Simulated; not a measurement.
# Na3Ga: convergence and cost

This session on Na3Ga sets out to test the k-point mesh shifted by half a step.

Program: an electronic-structure code. Level of theory: DFT r2SCAN, scalar-relativistic, plane waves, PAW. These are calculated values, not measurements.

**1. The system as given**

It takes space group Pm-3m (No. 221, cubic). The conventional cell has a = 4.832 Å, b = 4.832 Å, c = 4.832 Å, α = 90.00°, β = 90.00°, γ = 90.00°. Na (site symmetry 4/mmm) has 8 Na at 3.42 Å and 4 Ga at 3.42 Å as nearest neighbours. Ga (site symmetry m-3m) is surrounded by 12 Na at 3.42 Å.

As a file:

```cif
data_structure
_symmetry_space_group_name_H-M 'P 1'
_symmetry_Int_Tables_number 1
_cell_length_a 4.8319
_cell_length_b 4.8319
_cell_length_c 4.8319
_cell_angle_alpha 90.000
_cell_angle_beta 90.000
_cell_angle_gamma 90.000
_cell_volume 112.81
loop_
_atom_site_label
_atom_site_type_symbol
_atom_site_fract_x
_atom_site_fract_y
_atom_site_fract_z
_atom_site_occupancy
Na1 Na 0.50000 0.00000 0.50000 1
Na2 Na 0.00000 0.50000 0.50000 1
Na3 Na 0.50000 0.50000 0.00000 1
Ga1 Ga 0.00000 0.00000 0.00000 1
```

Source of the structure: the Materials Project (structure only). It is taken as it stands there.

**2. The base run, which the others are set against**

input.yaml reads:

```yaml
crystal:
  lattice:
    - [4.831935, 0.0, 0.0]
    - [0.0, 4.831935, 0.0]
    - [0.0, 0.0, 4.831935]
  atoms:
    - { symbol: Na, position: [0.5, 0.0, 0.5] }
    - { symbol: Na, position: [0.0, 0.5, 0.5] }
    - { symbol: Na, position: [0.5, 0.5, 0.0] }
    - { symbol: Ga, position: [0.0, 0.0, 0.0] }
basis:
  ecutwfc: 500
kpoints:
  mp_grid: { grid: [10, 10, 10] }
hamiltonian:
  xc: r2scan
scf:
  occupations: { method: gaussian, width: 0.1 }
output:
  forces: true
  stress: true
  eigenvalues: true
  populations: true
```

Its results, from an earlier run: -2063.9775 eV/atom at zero smearing, pressure -0.46 GPa, largest force 0.000 eV/Å, no gap on the mesh, in 8 SCF cycles and 4.5 s.

**3. K-point mesh shifted by half a step: 4×4×4**

input.yaml, as its differences from that of step 2:

```diff
@@ -13,3 +13,3 @@
 kpoints:
-  mp_grid: { grid: [10, 10, 10] }
+  mp_grid: { grid: [4, 4, 4], shift: [0.5, 0.5, 0.5] }
 hamiltonian:
@@ -22,2 +22 @@
   eigenvalues: true
-  populations: true
```

Output:

```text
Warning: RAYON_NUM_THREADS=2 ignored (pool sized by the plan → 2); use --threads N
Engine: dft, x86_64-unknown-linux-gnu
Pseudopotentials: kind: paw
Pseudopotential: Na, paw, valence charge 9, recommended cutoff 500 eV (meta_gga), Na.paw
Pseudopotential: Ga, paw, valence charge 13, recommended cutoff 500 eV (meta_gga), Ga.paw
Functional definition: r2SCAN
  parameter k0 = 0.174
  parameter k1 = 0.065
  parameter a1 = 4.9479
  exchange = r2scan_x(k0 = k0, k1 = k1, a1 = a1)
  correlation = r2scan_c
Crystal: 4 atoms, lattice volume = 112.814 Å³
Basis set: ecut = 500 eV, 2897 PW (Γ), exchange–correlation on 144×144×144 points (64 copies of the dense FFT grid, shifted against one another)
Bands: 24, of which v1, the nominal top of the filled ones, is band 20 counted from 1 (19 counted from 0)
Symmetry: 48 space group operations
Space group: Pm-3m (ITA 221), of the structure as read, at distance tolerance 4.8e-5 Å
k-points: 4 of 64
Non-local potential: Na, projectors of the file, l = 0: 3, l = 1: 2, l = 2: 1
Non-local potential: Ga, projectors of the file, l = 0: 2, l = 1: 2, l = 2: 3, l = 3: 1
PAW form: soft (Blöchl's): semilocal exchange-correlation on the pseudo side does not see the compensation charge
PAW frozen core: Na, regenerated for the run's functional (the file was generated under x = pbe(κ = 0.804, μ = 0.2195149727645171), c = pbe(β = 0.06672455060314922))
PAW frozen core: Ga, regenerated for the run's functional (the file was generated under x = pbe(κ = 0.804, μ = 0.2195149727645171), c = pbe(β = 0.06672455060314922))
PAW one-centre angular grid: Na, 302 points (default); XC on 339 of its mesh's 2595 points in the sphere
PAW one-centre angular grid: Ga, 590 points (default); XC on 160 Gauss nodes
Initial density: superposition of atomic densities (neutral atoms: chi_scale 0, normalization atom), corrected by the library's trained network
Initial wavefunctions: pseudopotential atomic-orbital guess
Functional: x = r2scan, c = r2scan; τ floored in thin density (d = 2e-4 eV/Å³)
SCF iter   1: F=—  HF=-8255.781609 eV  |F-HF|=—  |Δ(HF+E_count)|=         —  Δρ=8.62e-3  dr2=9.66e-2  dr2_τ=7.95e-4  ethr=1.77e-3  ⟨swp⟩=4.8  Hψ=351  notcnv=0
preconditioner: auto → Kerker (q_TF=auto, 2.295 Å⁻¹)  [metal: Δε(μ)=0.066 eV  Ē_g=5.258 eV  σ=0.100 eV  W_gap=0.33  n_scr=26 (ndim 8)  ℏωp=8.6 eV  f_vac=0.000  D(μ)=6.19/eV (n_scr^D=56)]
SCF iter   2: F=—  HF=-8255.764847 eV  |F-HF|=—  |Δ(HF+E_count)|=   1.68e-2  Δρ=3.45e-3  dr2=3.62e-2  dr2_τ=9.59e-4  ethr=2.41e-4  ⟨swp⟩=2.0  Hψ=176  notcnv=0
SCF iter   3: F=—  HF=-8255.760796 eV  |F-HF|=—  |Δ(HF+E_count)|=   4.05e-3  Δρ=2.06e-3  dr2=1.52e-2  dr2_τ=1.42e-4  ethr=9.04e-5  ⟨swp⟩=2.2  Hψ=131  notcnv=0
SCF iter   4: F=—  HF=-8255.758148 eV  |F-HF|=—  |Δ(HF+E_count)|=   2.65e-3  Δρ=6.75e-4  dr2=1.88e-3  dr2_τ=1.65e-5  ethr=3.81e-5  ⟨swp⟩=2.0  Hψ=125  notcnv=0
SCF iter   5: F=—  HF=-8255.757818 eV  |F-HF|=—  |Δ(HF+E_count)|=   3.31e-4  Δρ=2.78e-4  dr2=1.24e-4  dr2_τ=1.56e-6  ethr=4.69e-6  ⟨swp⟩=2.0  Hψ=130  notcnv=0
SCF iter   6: F=—  HF=-8255.757798 eV  |F-HF|=—  |Δ(HF+E_count)|=   1.95e-5  Δρ=6.68e-5  dr2=7.35e-6  dr2_τ=9.77e-8  ethr=3.11e-7  ⟨swp⟩=2.0  Hψ=110  notcnv=0
SCF iter   7: F=—  HF=-8255.757799 eV  |F-HF|=—  |Δ(HF+E_count)|=   1.46e-6  Δρ=2.36e-5  dr2=1.34e-6  dr2_τ=1.23e-8  ethr=1.84e-8  ⟨swp⟩=2.0  Hψ=130  notcnv=0
SCF iter   8: F=—  HF=-8255.757800 eV  |F-HF|=—  |Δ(HF+E_count)|=   6.20e-7  Δρ=7.46e-6  dr2=1.04e-7  dr2_τ=5.19e-10  ethr=3.35e-9  ⟨swp⟩=3.0  Hψ=159  notcnv=0
SCF iter   9: F=-8255.757800 eV  HF=-8255.757800 eV  |F-HF|=2.01e-9  |Δ(HF+E_count)|=   8.30e-8  Δρ=2.02e-6  dr2=8.82e-9  dr2_τ=4.36e-11  ethr=2.50e-10  ⟨swp⟩=4.5  Hψ=315  notcnv=0
SCF 1 converged in 9 iterations: F = -8255.757800 eV  dr2 = 8.82e-9
SCF converged after 9 iterations
Free energy (F): -8255.757800 eV
Harris-Foulkes:  -8255.757800 eV  (|F-HF|=2.01e-9)
Internal energy: -8255.726671 eV  (E = F + TS)
E sigma→0 (E₀):  -8255.742236 eV
Entropy (-TS):   -0.031129 eV (-7.782 meV/atom)
Fermi energy:    3.697563 eV
--- Per-component energies (eV) ---
  E_band       = -822.373870
  E_kinetic    = 474.385221
  E_local      = -6221.689588  (includes V_loc(G=0)·N_el)
  E_nonlocal   = 771.024672
  E_hartree    = 2466.434174
  E_xc         = -169.712320
  E_vxc        = -221.397384  (∫ρ·V_xc dr)
  E_paw        = -2802.451449  (= ΣΔE_a)
  E_vpaw       = -575.604092  (= ΣTr[D̂ρ^β])
  E_aug_tail   = -0.000043  (compensation charges beyond the density's cutoff)
  E_vtau       = 18.041663  (kinetic-family band-sum trace: ∫τ·v_τ [+ j·A + Jᵃ·Aᵃ] dr)
  E_ewald      = -2772.985467
  E_core_change = -0.731872  (= ΣΔE_core)
  E_smearing   = -0.031129  (= −TS)
  E_closure    = -0.000000  (closes the sum)
  Σ components = -8255.757800   (vs F -8255.757800, Δ=0.00e0)
--- Forces (eV/Å), atoms counted from 1 ---
  atom   1  Na     0.00000000    -0.00000000     0.00000000
  atom   2  Na     0.00000000     0.00000000     0.00000000
  atom   3  Na     0.00000000    -0.00000000    -0.00000000
  atom   4  Ga    -0.00000000     0.00000000     0.00000000
  max |Σ_I F_I| component: 6.22e-29 eV/Å
--- Stress (GPa, compression-positive) ---
       -0.251635      -0.000000       0.000000
        0.000000      -0.251635       0.000000
        0.000000       0.000000      -0.251635
  P = ⅓ Tr σ = -0.2516 GPa (-2.516 kbar)
--- Band table (eV) ---
  k-point 0: bands = ["-51.7880", "-51.7827", "-51.7827", "-22.2583", "-22.2476", "-22.2476", "-22.1800", "-22.1793", "-22.1793", "-22.1722", "-22.1720", "-22.1720", "-11.6631", "-11.6631", "-11.6631", "-11.6618", "-11.6618", "-2.9076", "2.4914", "3.6392", "3.6392", "5.4922", "7.9260", "7.9260"]
  k-point 1: bands = ["-51.7867", "-51.7840", "-51.7827", "-22.2608", "-22.2436", "-22.2351", "-22.1913", "-22.1870", "-22.1793", "-22.1725", "-22.1720", "-22.1690", "-11.6637", "-11.6637", "-11.6630", "-11.6616", "-11.6590", "-2.4999", "1.2373", "3.7029", "4.0935", "5.4852", "7.1849", "7.3118"]
  k-point 2: bands = ["-51.7857", "-51.7842", "-51.7836", "-22.2717", "-22.2376", "-22.2221", "-22.2030", "-22.1889", "-22.1885", "-22.1709", "-22.1709", "-22.1592", "-11.6648", "-11.6636", "-11.6636", "-11.6602", "-11.6574", "-2.1530", "1.7786", "2.2179", "4.0120", "4.3963", "7.3248", "8.0107"]
  k-point 3: bands = ["-51.7851", "-51.7842", "-51.7842", "-22.2872", "-22.2210", "-22.2210", "-22.2034", "-22.2021", "-22.2021", "-22.1596", "-22.1596", "-22.1586", "-11.6647", "-11.6647", "-11.6647", "-11.6574", "-11.6574", "-1.8544", "2.3456", "2.7416", "2.7416", "4.1015", "5.9357", "5.9357"]
```

Wall time 1 s (2 threads of an x86-64 CPU, shared host); peak memory 0.57 GiB.

This run gives -2063.9356 eV/atom at zero smearing, pressure -0.25 GPa and no gap on the mesh.

**4. K-point mesh shifted by half a step: 6×6×6**

input.yaml, as its differences from that of step 3:

```diff
@@ -13,3 +13,3 @@
 kpoints:
-  mp_grid: { grid: [4, 4, 4], shift: [0.5, 0.5, 0.5] }
+  mp_grid: { grid: [6, 6, 6], shift: [0.5, 0.5, 0.5] }
 hamiltonian:
```

Output:

```text
Warning: RAYON_NUM_THREADS=2 ignored (pool sized by the plan → 2); use --threads N
[... 10 set-up lines as earlier in the session ...]
Crystal: 4 atoms, lattice volume = 112.814 Å³
Basis set: ecut = 500 eV, 2897 PW (Γ), exchange–correlation on 144×144×144 points (64 copies of the dense FFT grid, shifted against one another)
Bands: 24, of which v1, the nominal top of the filled ones, is band 20 counted from 1 (19 counted from 0)
[... 2 set-up lines as earlier in the session ...]
k-points: 10 of 216
[... 10 set-up lines as earlier in the session ...]
SCF iter   1: F=—  HF=-8255.950095 eV  |F-HF|=—  |Δ(HF+E_count)|=         —  Δρ=8.81e-3  dr2=1.19e-1  dr2_τ=7.88e-4  ethr=1.77e-3  ⟨swp⟩=5.0  Hψ=883  notcnv=0
preconditioner: auto → Resta (q_TF=auto, 2.295 Å⁻¹)  ε∞=3.7  [insulator: Δε(μ)=0.146 eV  Ē_g=5.201 eV  σ=0.100 eV  W_gap=0.59  n_scr=26 (ndim 8)  ℏωp=8.6 eV  f_vac=0.000  D(μ)=1.51/eV (n_scr^D=6)  ε∞_Penn≈3.7]
SCF iter   2: F=—  HF=-8255.924733 eV  |F-HF|=—  |Δ(HF+E_count)|=   2.54e-2  Δρ=2.89e-3  dr2=1.98e-2  dr2_τ=9.31e-4  ethr=2.97e-4  ⟨swp⟩=2.0  Hψ=439  notcnv=0  defer=1
preconditioner: auto → Kerker (q_TF=auto, 2.295 Å⁻¹)  [metal: Δε(μ)=0.072 eV  Ē_g=5.152 eV  σ=0.100 eV  W_gap=0.35  n_scr=26 (ndim 8)  ℏωp=8.6 eV  f_vac=0.000  D(μ)=2.09/eV (n_scr^D=6)]
SCF iter   3: F=—  HF=-8255.923878 eV  |F-HF|=—  |Δ(HF+E_count)|=   8.55e-4  Δρ=1.65e-3  dr2=5.15e-3  dr2_τ=1.09e-4  ethr=4.95e-5  ⟨swp⟩=2.0  Hψ=297  notcnv=0  defer=1
SCF iter   4: F=—  HF=-8255.923442 eV  |F-HF|=—  |Δ(HF+E_count)|=   4.36e-4  Δρ=4.51e-4  dr2=3.88e-4  dr2_τ=8.13e-6  ethr=1.29e-5  ⟨swp⟩=2.0  Hψ=321  notcnv=0  defer=1
SCF iter   5: F=—  HF=-8255.923562 eV  |F-HF|=—  |Δ(HF+E_count)|=   1.20e-4  Δρ=1.82e-4  dr2=6.49e-5  dr2_τ=3.46e-7  ethr=9.69e-7  ⟨swp⟩=2.0  Hψ=261  notcnv=0  defer=1
SCF iter   6: F=—  HF=-8255.923579 eV  |F-HF|=—  |Δ(HF+E_count)|=   1.71e-5  Δρ=3.51e-5  dr2=2.45e-6  dr2_τ=3.96e-8  ethr=1.62e-7  ⟨swp⟩=3.0  Hψ=414  notcnv=0  defer=1
SCF iter   7: F=—  HF=-8255.923581 eV  |F-HF|=—  |Δ(HF+E_count)|=   1.43e-6  Δρ=1.12e-5  dr2=2.17e-7  dr2_τ=2.13e-9  ethr=6.12e-9  ⟨swp⟩=2.0  Hψ=321  notcnv=0  defer=1
SCF iter   8: F=-8255.923581 eV  HF=-8255.923581 eV  |F-HF|=2.47e-8  |Δ(HF+E_count)|=   1.57e-7  Δρ=4.13e-6  dr2=2.67e-8  dr2_τ=1.98e-10  ethr=2.50e-10  ⟨swp⟩=5.4  Hψ=903  notcnv=0
SCF 1 converged in 8 iterations: F = -8255.923581 eV  dr2 = 2.67e-8
SCF converged after 8 iterations
Free energy (F): -8255.923581 eV
Harris-Foulkes:  -8255.923581 eV  (|F-HF|=2.47e-8)
Internal energy: -8255.911466 eV  (E = F + TS)
E sigma→0 (E₀):  -8255.917523 eV
Entropy (-TS):   -0.012115 eV (-3.029 meV/atom)
Fermi energy:    3.505738 eV
--- Per-component energies (eV) ---
  E_band       = -822.994562
  E_kinetic    = 474.105791
  E_local      = -6221.201481  (includes V_loc(G=0)·N_el)
  E_nonlocal   = 771.061736
  E_hartree    = 2466.041437
  E_xc         = -169.674608
  E_vxc        = -221.327205  (∫ρ·V_xc dr)
  E_paw        = -2802.526960  (= ΣΔE_a)
  E_vpaw       = -575.743240  (= ΣTr[D̂ρ^β])
  E_aug_tail   = -0.000043  (compensation charges beyond the density's cutoff)
  E_vtau       = 18.026528  (kinetic-family band-sum trace: ∫τ·v_τ [+ j·A + Jᵃ·Aᵃ] dr)
  E_ewald      = -2772.985467
  E_core_change = -0.731872  (= ΣΔE_core)
  E_smearing   = -0.012115  (= −TS)
  E_closure    = -0.000000  (closes the sum)
  Σ components = -8255.923581   (vs F -8255.923581, Δ=0.00e0)
--- Forces (eV/Å), atoms counted from 1 ---
  atom   1  Na     0.00000000    -0.00000000    -0.00000000
  atom   2  Na     0.00000000     0.00000000    -0.00000000
  atom   3  Na     0.00000000    -0.00000000     0.00000000
  atom   4  Ga    -0.00000000    -0.00000000     0.00000000
  max |Σ_I F_I| component: 1.36e-28 eV/Å
--- Stress (GPa, compression-positive) ---
       -0.535848      -0.000000       0.000000
        0.000000      -0.535848       0.000000
        0.000000       0.000000      -0.535848
  P = ⅓ Tr σ = -0.5358 GPa (-5.358 kbar)
--- Band table (eV; the first three rows and the last of 10) ---
  k-point 0: bands = ["-51.7902", "-51.7844", "-51.7844", "-22.2590", "-22.2541", "-22.2541", "-22.1777", "-22.1777", "-22.1776", "-22.1746", "-22.1741", "-22.1741", "-11.6984", "-11.6984", "-11.6984", "-11.6975", "-11.6975", "-3.0316", "2.7935", "3.8830", "3.8830", "4.9415", "7.3762", "7.3762"]
  k-point 1: bands = ["-51.7895", "-51.7851", "-51.7844", "-22.2600", "-22.2517", "-22.2470", "-22.1845", "-22.1821", "-22.1777", "-22.1746", "-22.1742", "-22.1729", "-11.6988", "-11.6988", "-11.6984", "-11.6973", "-11.6957", "-2.8051", "1.8556", "3.7504", "4.1157", "5.4807", "7.4323", "7.6198"]
  k-point 2: bands = ["-51.7885", "-51.7861", "-51.7844", "-22.2592", "-22.2492", "-22.2408", "-22.1908", "-22.1855", "-22.1776", "-22.1766", "-22.1742", "-22.1724", "-11.6991", "-11.6991", "-11.6983", "-11.6972", "-11.6940", "-2.5168", "0.9742", "4.1669", "4.4244", "5.5865", "6.7786", "7.4035"]
  k-point 9: bands = ["-51.7866", "-51.7862", "-51.7862", "-22.2946", "-22.2221", "-22.2221", "-22.2061", "-22.2055", "-22.2055", "-22.1585", "-22.1585", "-22.1580", "-11.7004", "-11.7004", "-11.7004", "-11.6921", "-11.6921", "-1.7479", "2.5351", "2.7111", "2.7111", "3.9812", "5.6357", "5.6357"]
```

Wall time 1.3 s (2 threads of an x86-64 CPU, shared host); peak memory 0.59 GiB.

Result: -2063.9794 eV/atom at zero smearing, pressure -0.54 GPa and no gap on the mesh.

**5. K-point mesh shifted by half a step set to 8×8×8**

input.yaml, as its differences from that of step 4:

```diff
@@ -13,3 +13,3 @@
 kpoints:
-  mp_grid: { grid: [6, 6, 6], shift: [0.5, 0.5, 0.5] }
+  mp_grid: { grid: [8, 8, 8], shift: [0.5, 0.5, 0.5] }
 hamiltonian:
```

Output:

```text
Warning: RAYON_NUM_THREADS=2 ignored (pool sized by the plan → 2); use --threads N
[... 10 set-up lines as earlier in the session ...]
Crystal: 4 atoms, lattice volume = 112.814 Å³
Basis set: ecut = 500 eV, 2897 PW (Γ), exchange–correlation on 144×144×144 points (64 copies of the dense FFT grid, shifted against one another)
Bands: 24, of which v1, the nominal top of the filled ones, is band 20 counted from 1 (19 counted from 0)
[... 2 set-up lines as earlier in the session ...]
k-points: 20 of 512
[... 10 set-up lines as earlier in the session ...]
SCF iter   1: F=—  HF=-8255.926516 eV  |F-HF|=—  |Δ(HF+E_count)|=         —  Δρ=8.50e-3  dr2=8.84e-2  dr2_τ=7.59e-4  ethr=1.77e-3  ⟨swp⟩=5.5  Hψ=1816  notcnv=0
preconditioner: auto → Kerker (q_TF=auto, 2.295 Å⁻¹)  [metal: Δε(μ)=0.066 eV  Ē_g=5.207 eV  σ=0.100 eV  W_gap=0.33  n_scr=26 (ndim 8)  ℏωp=8.6 eV  f_vac=0.000  D(μ)=1.90/eV (n_scr^D=6)]
SCF iter   2: F=—  HF=-8255.910223 eV  |F-HF|=—  |Δ(HF+E_count)|=   1.63e-2  Δρ=3.27e-3  dr2=2.95e-2  dr2_τ=9.48e-4  ethr=2.21e-4  ⟨swp⟩=2.9  Hψ=1081  notcnv=0  defer=3
SCF iter   3: F=—  HF=-8255.907539 eV  |F-HF|=—  |Δ(HF+E_count)|=   2.68e-3  Δρ=1.86e-3  dr2=1.10e-2  dr2_τ=1.36e-4  ethr=7.36e-5  ⟨swp⟩=2.1  Hψ=638  notcnv=0  defer=3
SCF iter   4: F=—  HF=-8255.906129 eV  |F-HF|=—  |Δ(HF+E_count)|=   1.41e-3  Δρ=5.25e-4  dr2=1.18e-3  dr2_τ=1.23e-5  ethr=2.74e-5  ⟨swp⟩=2.0  Hψ=609  notcnv=0  defer=3
SCF iter   5: F=—  HF=-8255.906029 eV  |F-HF|=—  |Δ(HF+E_count)|=   9.96e-5  Δρ=2.20e-4  dr2=7.77e-5  dr2_τ=6.01e-7  ethr=2.95e-6  ⟨swp⟩=2.0  Hψ=631  notcnv=0  defer=3
SCF iter   6: F=—  HF=-8255.906022 eV  |F-HF|=—  |Δ(HF+E_count)|=   7.35e-6  Δρ=5.14e-5  dr2=3.52e-6  dr2_τ=5.42e-8  ethr=1.94e-7  ⟨swp⟩=2.0  Hψ=541  notcnv=0  defer=3
SCF iter   7: F=—  HF=-8255.906024 eV  |F-HF|=—  |Δ(HF+E_count)|=   2.59e-6  Δρ=1.76e-5  dr2=6.93e-7  dr2_τ=3.12e-9  ethr=8.81e-9  ⟨swp⟩=2.0  Hψ=639  notcnv=0  defer=3
SCF iter   8: F=-8255.906025 eV  HF=-8255.906025 eV  |F-HF|=2.05e-8  |Δ(HF+E_count)|=   2.26e-7  Δρ=4.19e-6  dr2=3.50e-8  dr2_τ=1.89e-10  ethr=2.50e-10  ⟨swp⟩=3.8  Hψ=1893  notcnv=0
SCF 1 converged in 8 iterations: F = -8255.906025 eV  dr2 = 3.50e-8
SCF converged after 8 iterations
Free energy (F): -8255.906025 eV
Harris-Foulkes:  -8255.906025 eV  (|F-HF|=2.05e-8)
Internal energy: -8255.895562 eV  (E = F + TS)
E sigma→0 (E₀):  -8255.900793 eV
Entropy (-TS):   -0.010463 eV (-2.616 meV/atom)
Fermi energy:    3.431032 eV
--- Per-component energies (eV) ---
  E_band       = -822.935797
  E_kinetic    = 474.144641
  E_local      = -6221.227071  (includes V_loc(G=0)·N_el)
  E_nonlocal   = 771.005469
  E_hartree    = 2466.006952
  E_xc         = -169.691725
  E_vxc        = -221.359673  (∫ρ·V_xc dr)
  E_paw        = -2802.416446  (= ΣΔE_a)
  E_vpaw       = -575.546471  (= ΣTr[D̂ρ^β])
  E_aug_tail   = -0.000043  (compensation charges beyond the density's cutoff)
  E_vtau       = 18.034002  (kinetic-family band-sum trace: ∫τ·v_τ [+ j·A + Jᵃ·Aᵃ] dr)
  E_ewald      = -2772.985467
  E_core_change = -0.731872  (= ΣΔE_core)
  E_smearing   = -0.010463  (= −TS)
  E_closure    = -0.000000  (closes the sum)
  Σ components = -8255.906025   (vs F -8255.906025, Δ=0.00e0)
--- Forces (eV/Å), atoms counted from 1 ---
  atom   1  Na     0.00000000    -0.00000000     0.00000000
  atom   2  Na     0.00000000    -0.00000000     0.00000000
  atom   3  Na     0.00000000    -0.00000000     0.00000000
  atom   4  Ga     0.00000000    -0.00000000     0.00000000
  max |Σ_I F_I| component: 7.76e-29 eV/Å
--- Stress (GPa, compression-positive) ---
       -0.428662       0.000000       0.000000
        0.000000      -0.428662       0.000000
        0.000000       0.000000      -0.428662
  P = ⅓ Tr σ = -0.4287 GPa (-4.287 kbar)
--- Band table (eV; the first three rows and the last of 20) ---
  k-point 0: bands = ["-51.7731", "-51.7671", "-51.7671", "-22.2383", "-22.2355", "-22.2355", "-22.1615", "-22.1615", "-22.1603", "-22.1599", "-22.1584", "-22.1584", "-11.7270", "-11.7270", "-11.7270", "-11.7264", "-11.7264", "-3.0926", "2.9614", "3.9784", "3.9784", "4.6627", "7.1601", "7.1601"]
  k-point 1: bands = ["-51.7727", "-51.7675", "-51.7671", "-22.2387", "-22.2339", "-22.2310", "-22.1650", "-22.1641", "-22.1612", "-22.1593", "-22.1588", "-22.1583", "-11.7272", "-11.7272", "-11.7269", "-11.7263", "-11.7253", "-2.9580", "2.2728", "3.8256", "4.1126", "5.0955", "7.3066", "8.0053"]
  k-point 2: bands = ["-51.7720", "-51.7682", "-51.7671", "-22.2376", "-22.2316", "-22.2257", "-22.1705", "-22.1670", "-22.1617", "-22.1603", "-22.1591", "-22.1583", "-11.7274", "-11.7274", "-11.7269", "-11.7261", "-11.7237", "-2.7344", "1.4194", "4.0692", "4.3401", "5.4443", "7.1376", "7.5514"]
  k-point 19: bands = ["-51.7692", "-51.7690", "-51.7690", "-22.2756", "-22.2006", "-22.2006", "-22.1916", "-22.1912", "-22.1912", "-22.1425", "-22.1425", "-22.1422", "-11.7290", "-11.7290", "-11.7290", "-11.7206", "-11.7206", "-1.7340", "2.6001", "2.6938", "2.6938", "4.0098", "5.5254", "5.5254"]
```

Run time: 1.9 s. Hardware: 2 threads of an x86-64 CPU, shared host; peak memory 0.63 GiB.

Read-out: -2063.9752 eV/atom at zero smearing, pressure -0.43 GPa and no gap on the mesh.

**6. What the k-point mesh shifted by half a step changes**

Energies are per atom, extrapolated to zero smearing, and count from the base run (10×10×10 mesh through Γ, Gaussian smearing of 0.1 eV). Pressure is positive in compression.

| shifted mesh | ΔE (meV/atom) | pressure (GPa) | irreducible points | SCF cycles | CPU time |
| --- | --- | --- | --- | --- | --- |
| 4×4×4 | 42.0 | -0.25 | 4 | 9 | 1.8 s |
| 6×6×6 | -1.84 | -0.54 | 10 | 8 | 2.4 s |
| 8×8×8 | 2.34 | -0.43 | 20 | 8 | 3.5 s |

CPU times come from a shared host, so they are rough.

**7. What came out**

```
                                                 quantity                   value
largest energy shift, k-point mesh shifted by half a step  42.0 meV/atom at 4×4×4
```

What this shows: The densest shifted mesh lands 2.34 meV/atom from the base run.
